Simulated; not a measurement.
# Pt: biaxial against axial strain, part 2 of 2

Aim: for Pt, strain the cell in the xy plane and along z independently.

DFT PBEsol, scalar-relativistic, plane waves, PAW.

## 17. p = 0.000, q = -0.025

This is Pt in the hcp structure; at room conditions it is fcc.

input.yaml

```yaml
crystal:
  lattice:
    - [2.7606656158, 0.0, 0.0]
    - [-1.3803328079, 2.3908065546, 0.0]
    - [0.0, 0.0, 4.67233065]
  atoms:
    - { symbol: Pt, position: [0.6666666667, 0.3333333333, 0.75] }
    - { symbol: Pt, position: [0.3333333333, 0.6666666667, 0.25] }
basis:
  ecutwfc: 420
kpoints:
  mp_grid: { grid: [18, 18, 10] }
hamiltonian:
  xc: pbesol
scf:
  occupations: { method: gaussian, width: 0.15 }
output:
  forces: true
  stress: true
  eigenvalues: true
```

Launch:

```bash
$ dft run input.yaml --threads 1 --pin off --max-ram 2560MiB --backend cpu --events-out ev --progress --plain --runs-dir out
```

Log, shortened:

```text
[...]
SCF converged after 6 iterations
Free energy (F): -24767.519386 eV
[...]
E sigma→0 (E₀):  -24767.496679 eV
Entropy (-TS):   -0.045415 eV (-22.707 meV/atom)
Fermi energy:    22.530903 eV
[...]
--- Forces (eV/Å), atoms counted from 1 ---
  atom   1  Pt     0.00000000    -0.00000000     0.00000000
  atom   2  Pt     0.00000000     0.00000000     0.00000000
[...]
--- Stress (GPa, compression-positive) ---
       -6.454589       0.000000       0.000000
        0.000000      -6.454589       0.000000
        0.000000       0.000000      -2.597709
  P = ⅓ Tr σ = -5.1690 GPa (-51.690 kbar)
--- Band table (eV; the first three rows and the last of 222) ---
  k-point 0: bands = ["-75.9156", "-75.8909", "-30.2201", "-29.9546", "-29.9546", "-29.9032", "-29.9032", "-29.8273", "12.4863", "15.2710", "18.5888", "18.9699", "18.9699", "19.3954", "19.3954", "20.4701", "20.4701", "21.7971", "22.2812", "22.2812", "27.6566", "37.3855"]
[...]
```

Wall time 4.8 s (1 thread of Arm Neoverse V2, shared host); peak memory 0.37 GiB.

## 18. p = 0.000, q = 0.025

Edit input.yaml of step 17 so:

```diff
@@ -4,3 +4,3 @@
     - [-1.3803328079, 2.3908065546, 0.0]
-    - [0.0, 0.0, 4.67233065]
+    - [0.0, 0.0, 4.91193735]
   atoms:
```

Launch:

```bash
$ dft run input.yaml --threads 1 --pin off --max-ram 2560MiB --backend cpu --events-out ev --progress --plain --runs-dir out
```

Log, shortened:

```text
[...]
SCF converged after 6 iterations
Free energy (F): -24767.415905 eV
[...]
E sigma→0 (E₀):  -24767.395810 eV
Entropy (-TS):   -0.040188 eV (-20.094 meV/atom)
Fermi energy:    21.027895 eV
[...]
--- Forces (eV/Å), atoms counted from 1 ---
  atom   1  Pt     0.00000000    -0.00000000    -0.00000000
  atom   2  Pt    -0.00000000     0.00000000     0.00000000
[...]
--- Stress (GPa, compression-positive) ---
      -14.188267       0.000000      -0.000000
       -0.000000     -14.188267      -0.000000
       -0.000000      -0.000000     -17.258446
  P = ⅓ Tr σ = -15.2117 GPa (-152.117 kbar)
--- Band table (eV; the first three rows and the last of 222) ---
  k-point 0: bands = ["-77.2414", "-77.2270", "-31.4172", "-31.2947", "-31.2947", "-31.2639", "-31.2639", "-31.1441", "11.5347", "14.0744", "17.0746", "17.7225", "17.7225", "18.0368", "18.0368", "19.4707", "19.4707", "20.1928", "20.8499", "20.8499", "25.2216", "36.2245"]
[...]
```

Wall time 6.6 s (1 thread of Arm Neoverse V2, shared host); peak memory 0.38 GiB.

## 19. p = 0.025, q = -0.050

Edit input.yaml of step 18 so:

```diff
@@ -2,5 +2,5 @@
   lattice:
-    - [2.7606656158, 0.0, 0.0]
-    - [-1.3803328079, 2.3908065546, 0.0]
-    - [0.0, 0.0, 4.91193735]
+    - [2.8296822562, 0.0, 0.0]
+    - [-1.4148411281, 2.4505767185, 0.0]
+    - [0.0, 0.0, 4.5525273]
   atoms:
```

Launch:

```bash
$ dft run input.yaml --threads 1 --pin off --max-ram 2560MiB --backend cpu --events-out ev --progress --plain --runs-dir out
```

Log, shortened:

```text
Warning: RAYON_NUM_THREADS=1 ignored (pool sized by the plan → 1); use --threads N
[...]
[... 3 set-up lines as earlier in the session ...]
[...]
Crystal: 2 atoms, lattice volume = 31.569 Å³
Basis set: ecut = 420 eV, 615 PW (Γ), exchange–correlation on 40×40×64 points (8 copies of the dense FFT grid, shifted against one another)
[...]
Entropy (-TS):   -0.054314 eV (-27.157 meV/atom)
Fermi energy:    21.848300 eV
[...]
--- Forces (eV/Å), atoms counted from 1 ---
  atom   1  Pt    -0.00000000     0.00000000     0.00000000
  atom   2  Pt     0.00000000    -0.00000000     0.00000000
[...]
--- Stress (GPa, compression-positive) ---
      -13.285345       0.000000      -0.000000
        0.000000     -13.285345      -0.000000
       -0.000000      -0.000000      -4.651827
  P = ⅓ Tr σ = -10.4075 GPa (-104.075 kbar)
--- Band table (eV; the first three rows and the last of 222) ---
[... band rows left out ...]
[...]
```

Run time: 5.3 s. Hardware: 1 thread of Arm Neoverse V2, shared host; peak memory 0.38 GiB.

## 20. At p = 0.025, q = 0.000

Edit input.yaml of step 19 so:

```diff
@@ -4,3 +4,3 @@
     - [-1.4148411281, 2.4505767185, 0.0]
-    - [0.0, 0.0, 4.5525273]
+    - [0.0, 0.0, 4.792134]
   atoms:
```

Launch:

```bash
$ dft run input.yaml --threads 1 --pin off --max-ram 2560MiB --backend cpu --events-out ev --progress --plain --runs-dir out
```

Log, shortened:

```text
[...]
SCF converged after 6 iterations
Free energy (F): -24767.317735 eV
[...]
E sigma→0 (E₀):  -24767.292245 eV
Entropy (-TS):   -0.050980 eV (-25.490 meV/atom)
Fermi energy:    20.350256 eV
[...]
--- Forces (eV/Å), atoms counted from 1 ---
  atom   1  Pt     0.00000000    -0.00000000    -0.00000000
  atom   2  Pt    -0.00000000     0.00000000     0.00000000
[...]
--- Stress (GPa, compression-positive) ---
      -21.949492       0.000000      -0.000000
        0.000000     -21.949492       0.000000
       -0.000000       0.000000     -17.778821
  P = ⅓ Tr σ = -20.5593 GPa (-205.593 kbar)
--- Band table (eV; the first three rows and the last of 222) ---
  k-point 0: bands = ["-77.8431", "-77.8264", "-32.0843", "-31.9079", "-31.9079", "-31.8691", "-31.8691", "-31.7911", "11.0989", "13.8127", "16.8582", "17.2014", "17.2014", "17.5731", "17.5731", "18.5368", "18.5368", "19.9289", "20.1319", "20.1319", "24.9762", "35.3069"]
[...]
```

It took 5.7 s on 1 thread of Arm Neoverse V2, shared host; peak memory 0.38 GiB.

## 21. Point p = 0.025, q = 0.050

Edit input.yaml of step 20 so:

```diff
@@ -4,3 +4,3 @@
     - [-1.4148411281, 2.4505767185, 0.0]
-    - [0.0, 0.0, 4.792134]
+    - [0.0, 0.0, 5.0317407]
   atoms:
```

Launch:

```bash
$ dft run input.yaml --threads 1 --pin off --max-ram 2560MiB --backend cpu --events-out ev --progress --plain --runs-dir out
```

Log, shortened:

```text
[...]
SCF converged after 6 iterations
Free energy (F): -24767.085246 eV
[...]
E sigma→0 (E₀):  -24767.062320 eV
Entropy (-TS):   -0.045851 eV (-22.926 meV/atom)
Fermi energy:    18.995458 eV
[...]
--- Forces (eV/Å), atoms counted from 1 ---
  atom   1  Pt    -0.00000000     0.00000000    -0.00000000
  atom   2  Pt     0.00000000    -0.00000000     0.00000000
[...]
--- Stress (GPa, compression-positive) ---
      -26.765997       0.000000      -0.000000
        0.000000     -26.765997       0.000000
       -0.000000       0.000000     -26.284973
  P = ⅓ Tr σ = -26.6057 GPa (-266.057 kbar)
--- Band table (eV; the first three rows and the last of 222) ---
  k-point 0: bands = ["-79.0413", "-79.0315", "-33.1763", "-33.1229", "-33.1229", "-33.0995", "-33.0995", "-32.9726", "10.2438", "12.7100", "15.4942", "16.0615", "16.0615", "16.3377", "16.3377", "17.6166", "17.6166", "18.4948", "18.8349", "18.8349", "22.7789", "34.1335"]
[...]
```

Wall time 5.9 s (1 thread of Arm Neoverse V2, shared host); peak memory 0.39 GiB.

## 22. Point p = 0.050, q = -0.025

Edit input.yaml of step 21 so:

```diff
@@ -2,5 +2,5 @@
   lattice:
-    - [2.8296822562, 0.0, 0.0]
-    - [-1.4148411281, 2.4505767185, 0.0]
-    - [0.0, 0.0, 5.0317407]
+    - [2.8986988966, 0.0, 0.0]
+    - [-1.4493494483, 2.5103468823, 0.0]
+    - [0.0, 0.0, 4.67233065]
   atoms:
```

Launch:

```bash
$ dft run input.yaml --threads 1 --pin off --max-ram 2560MiB --backend cpu --events-out ev --progress --plain --runs-dir out
```

Log, shortened:

```text
[...]
SCF converged after 6 iterations
Free energy (F): -24767.171874 eV
[...]
E sigma→0 (E₀):  -24767.141562 eV
Entropy (-TS):   -0.060624 eV (-30.312 meV/atom)
Fermi energy:    19.732149 eV
[...]
--- Forces (eV/Å), atoms counted from 1 ---
  atom   1  Pt    -0.00000000     0.00000000    -0.00000000
  atom   2  Pt    -0.00000000    -0.00000000     0.00000000
[...]
--- Stress (GPa, compression-positive) ---
      -25.822348      -0.000000      -0.000000
        0.000000     -25.822348      -0.000000
       -0.000000      -0.000000     -19.563572
  P = ⅓ Tr σ = -23.7361 GPa (-237.361 kbar)
--- Band table (eV; the first three rows and the last of 222) ---
  k-point 0: bands = ["-78.3910", "-78.3717", "-32.7048", "-32.4566", "-32.4566", "-32.4081", "-32.4081", "-32.3927", "10.6994", "13.5531", "16.6826", "16.7200", "16.7200", "17.1523", "17.1523", "17.6686", "17.6686", "19.4881", "19.4881", "19.7447", "24.8058", "34.4411"]
[...]
```

It took 5.9 s on 1 thread of Arm Neoverse V2, shared host; peak memory 0.38 GiB.

## 23. p = 0.050, q = 0.025

Edit input.yaml of step 22 so:

```diff
@@ -4,3 +4,3 @@
     - [-1.4493494483, 2.5103468823, 0.0]
-    - [0.0, 0.0, 4.67233065]
+    - [0.0, 0.0, 4.91193735]
   atoms:
```

Launch:

```bash
$ dft run input.yaml --threads 1 --pin off --max-ram 2560MiB --backend cpu --events-out ev --progress --plain --runs-dir out
```

Log, shortened:

```text
[...]
SCF converged after 6 iterations
Free energy (F): -24766.915605 eV
[...]
E sigma→0 (E₀):  -24766.887119 eV
Entropy (-TS):   -0.056971 eV (-28.486 meV/atom)
Fermi energy:    18.381501 eV
[...]
--- Forces (eV/Å), atoms counted from 1 ---
  atom   1  Pt     0.00000000    -0.00000000     0.00000000
  atom   2  Pt     0.00000000     0.00000000     0.00000000
[...]
--- Stress (GPa, compression-positive) ---
      -31.275511       0.000000       0.000000
        0.000000     -31.275511       0.000000
        0.000000       0.000000     -27.010320
  P = ⅓ Tr σ = -29.8538 GPa (-298.538 kbar)
--- Band table (eV; the first three rows and the last of 222) ---
  k-point 0: bands = ["-79.5834", "-79.5720", "-33.7804", "-33.6689", "-33.6689", "-33.6394", "-33.6394", "-33.5614", "9.8548", "12.4874", "15.2821", "15.5914", "15.5914", "15.9167", "15.9167", "16.7814", "16.7814", "18.1889", "18.1889", "18.2555", "22.5644", "33.3823"]
[...]
```

Run time: 6.3 s. Hardware: 1 thread of Arm Neoverse V2, shared host; peak memory 0.39 GiB.

## 24. Point p = -0.025, q = -0.025

Edit input.yaml of step 23 so:

```diff
@@ -2,5 +2,5 @@
   lattice:
-    - [2.8986988966, 0.0, 0.0]
-    - [-1.4493494483, 2.5103468823, 0.0]
-    - [0.0, 0.0, 4.91193735]
+    - [2.6916489754, 0.0, 0.0]
+    - [-1.3458244877, 2.3310363908, 0.0]
+    - [0.0, 0.0, 4.67233065]
   atoms:
```

Launch:

```bash
$ dft run input.yaml --threads 1 --pin off --max-ram 2560MiB --backend cpu --events-out ev --progress --plain --runs-dir out
```

Log, shortened:

```text
[...]
SCF converged after 6 iterations
Free energy (F): -24767.502855 eV
[...]
E sigma→0 (E₀):  -24767.484106 eV
Entropy (-TS):   -0.037498 eV (-18.749 meV/atom)
Fermi energy:    24.093350 eV
[...]
--- Forces (eV/Å), atoms counted from 1 ---
  atom   1  Pt    -0.00000000     0.00000000     0.00000000
  atom   2  Pt    -0.00000000     0.00000000     0.00000000
[...]
--- Stress (GPa, compression-positive) ---
       11.137120      -0.000000       0.000000
       -0.000000      11.137120       0.000000
        0.000000       0.000000       8.124797
  P = ⅓ Tr σ = 10.1330 GPa (101.330 kbar)
--- Band table (eV; the first three rows and the last of 222) ---
  k-point 0: bands = ["-74.5324", "-74.5044", "-28.8404", "-28.5434", "-28.5434", "-28.4909", "-28.4909", "-28.4001", "13.4939", "16.2213", "19.6202", "20.2173", "20.2173", "20.6360", "20.6360", "22.0532", "22.0532", "22.9551", "23.8508", "23.8508", "29.2508", "38.9880"]
[...]
```

It took 4.9 s on 1 thread of Arm Neoverse V2, shared host; peak memory 0.37 GiB.

## 25. p = -0.025, q = 0.025

Edit input.yaml of step 24 so:

```diff
@@ -4,3 +4,3 @@
     - [-1.3458244877, 2.3310363908, 0.0]
-    - [0.0, 0.0, 4.67233065]
+    - [0.0, 0.0, 4.91193735]
   atoms:
```

Launch:

```bash
$ dft run input.yaml --threads 1 --pin off --max-ram 2560MiB --backend cpu --events-out ev --progress --plain --runs-dir out
```

Log, shortened:

```text
[...]
SCF converged after 6 iterations
Free energy (F): -24767.483629 eV
[...]
E sigma→0 (E₀):  -24767.467023 eV
Entropy (-TS):   -0.033211 eV (-16.605 meV/atom)
Fermi energy:    22.505375 eV
[...]
--- Forces (eV/Å), atoms counted from 1 ---
  atom   1  Pt     0.00000000    -0.00000000     0.00000000
  atom   2  Pt     0.00000000     0.00000000     0.00000000
[...]
--- Stress (GPa, compression-positive) ---
        1.744964       0.000000       0.000000
       -0.000000       1.744964       0.000000
        0.000000       0.000000     -10.701515
  P = ⅓ Tr σ = -2.4039 GPa (-24.039 kbar)
--- Band table (eV; the first three rows and the last of 222) ---
  k-point 0: bands = ["-75.9294", "-75.9131", "-30.1016", "-29.9522", "-29.9522", "-29.9209", "-29.9209", "-29.7968", "12.4818", "14.9538", "18.0481", "18.9046", "18.9046", "19.2109", "19.2109", "20.9913", "20.9913", "21.2853", "22.3492", "22.3492", "26.7014", "37.2927"]
[...]
```

Wall time 5.3 s (1 thread of Arm Neoverse V2, shared host); peak memory 0.37 GiB.

## 26. At p = 0.025, q = -0.025

Edit input.yaml of step 25 so:

```diff
@@ -2,5 +2,5 @@
   lattice:
-    - [2.6916489754, 0.0, 0.0]
-    - [-1.3458244877, 2.3310363908, 0.0]
-    - [0.0, 0.0, 4.91193735]
+    - [2.8296822562, 0.0, 0.0]
+    - [-1.4148411281, 2.4505767185, 0.0]
+    - [0.0, 0.0, 4.67233065]
   atoms:
```

Launch:

```bash
$ dft run input.yaml --threads 1 --pin off --max-ram 2560MiB --backend cpu --events-out ev --progress --plain --runs-dir out
```

Log, shortened:

```text
Warning: RAYON_NUM_THREADS=1 ignored (pool sized by the plan → 1); use --threads N
[...]
[... 3 set-up lines as earlier in the session ...]
[...]
Crystal: 2 atoms, lattice volume = 32.400 Å³
Basis set: ecut = 420 eV, 627 PW (Γ), exchange–correlation on 40×40×64 points (8 copies of the dense FFT grid, shifted against one another)
[...]
Entropy (-TS):   -0.053483 eV (-26.742 meV/atom)
Fermi energy:    21.079138 eV
[...]
--- Forces (eV/Å), atoms counted from 1 ---
  atom   1  Pt    -0.00000000    -0.00000000     0.00000000
  atom   2  Pt    -0.00000000     0.00000000     0.00000000
[...]
--- Stress (GPa, compression-positive) ---
      -18.231263       0.000000       0.000000
        0.000000     -18.231263       0.000000
        0.000000       0.000000     -11.793692
  P = ⅓ Tr σ = -16.0854 GPa (-160.854 kbar)
--- Band table (eV; the first three rows and the last of 222) ---
[... band rows left out ...]
[...]
```

Run time: 5.5 s. Hardware: 1 thread of Arm Neoverse V2, shared host; peak memory 0.38 GiB.

## 27. Point p = 0.025, q = 0.025

Edit input.yaml of step 26 so:

```diff
@@ -4,3 +4,3 @@
     - [-1.4148411281, 2.4505767185, 0.0]
-    - [0.0, 0.0, 4.67233065]
+    - [0.0, 0.0, 4.91193735]
   atoms:
```

Launch:

```bash
$ dft run input.yaml --threads 1 --pin off --max-ram 2560MiB --backend cpu --events-out ev --progress --plain --runs-dir out
```

Log, shortened:

```text
Warning: RAYON_NUM_THREADS=1 ignored (pool sized by the plan → 1); use --threads N
[...]
[... 3 set-up lines as earlier in the session ...]
[...]
Crystal: 2 atoms, lattice volume = 34.061 Å³
Basis set: ecut = 420 eV, 665 PW (Γ), exchange–correlation on 40×40×72 points (8 copies of the dense FFT grid, shifted against one another)
[...]
Entropy (-TS):   -0.048117 eV (-24.058 meV/atom)
Fermi energy:    19.656687 eV
[...]
--- Forces (eV/Å), atoms counted from 1 ---
  atom   1  Pt    -0.00000000    -0.00000000    -0.00000000
  atom   2  Pt    -0.00000000     0.00000000     0.00000000
[...]
--- Stress (GPa, compression-positive) ---
      -24.710710       0.000000      -0.000000
        0.000000     -24.710710       0.000000
       -0.000000       0.000000     -22.612590
  P = ⅓ Tr σ = -24.0113 GPa (-240.113 kbar)
--- Band table (eV; the first three rows and the last of 222) ---
[... band rows left out ...]
[...]
```

It took 5.8 s on 1 thread of Arm Neoverse V2, shared host; peak memory 0.38 GiB.

## 28. The scan collected

Energy above the undisturbed cell in meV/atom; points alike by symmetry are filled in, and a dash was not computed:

```
 p \ q  -0.050  -0.025  0.000  0.025  0.050
-0.050   161.9    98.3   67.5   62.6   78.1
-0.025    25.2    -8.6  -14.8    1.1   33.9
 0.000   -11.5   -16.8    0.0   34.9   83.9
 0.025    23.8    45.4   84.0  136.6  200.2
 0.050   110.2   156.9  215.9  285.1  362.2
```

Pressure in GPa:

```csv
p \ q,-0.050,-0.025,0.000,0.025,0.050
-0.050,42.0,31.3,22.7,15.8,10.3
-0.025,18.9,10.1,3.1,-2.4,-6.7
0.000,1.9,-5.2,-10.8,-15.2,-18.6
0.025,-10.4,-16.1,-20.6,-24.0,-26.6
0.050,-19.3,-23.7,-27.2,-29.9,-31.8
```

## 29. Summary of results

The summary covers parts 1 to 2.

```
                         quantity                                      value
                    highest point  362.2 meV/atom at (p, q) = (0.050, 0.050)
lowest point away from the origin          -16.8 meV/atom at (0.000, -0.025)
```

Of the points run, the lowest is (0.000, -0.025), 16.8 meV/atom below the undisturbed cell, which was taken as given and not relaxed at this level. At |p| = |q| = 0.050, points where p and q have the same sign cost 262.0 meV/atom on average, those of opposite sign 94.2: stretching in the plane is cheaper with a contraction along z. The runs treat Pt without spin-orbit coupling.
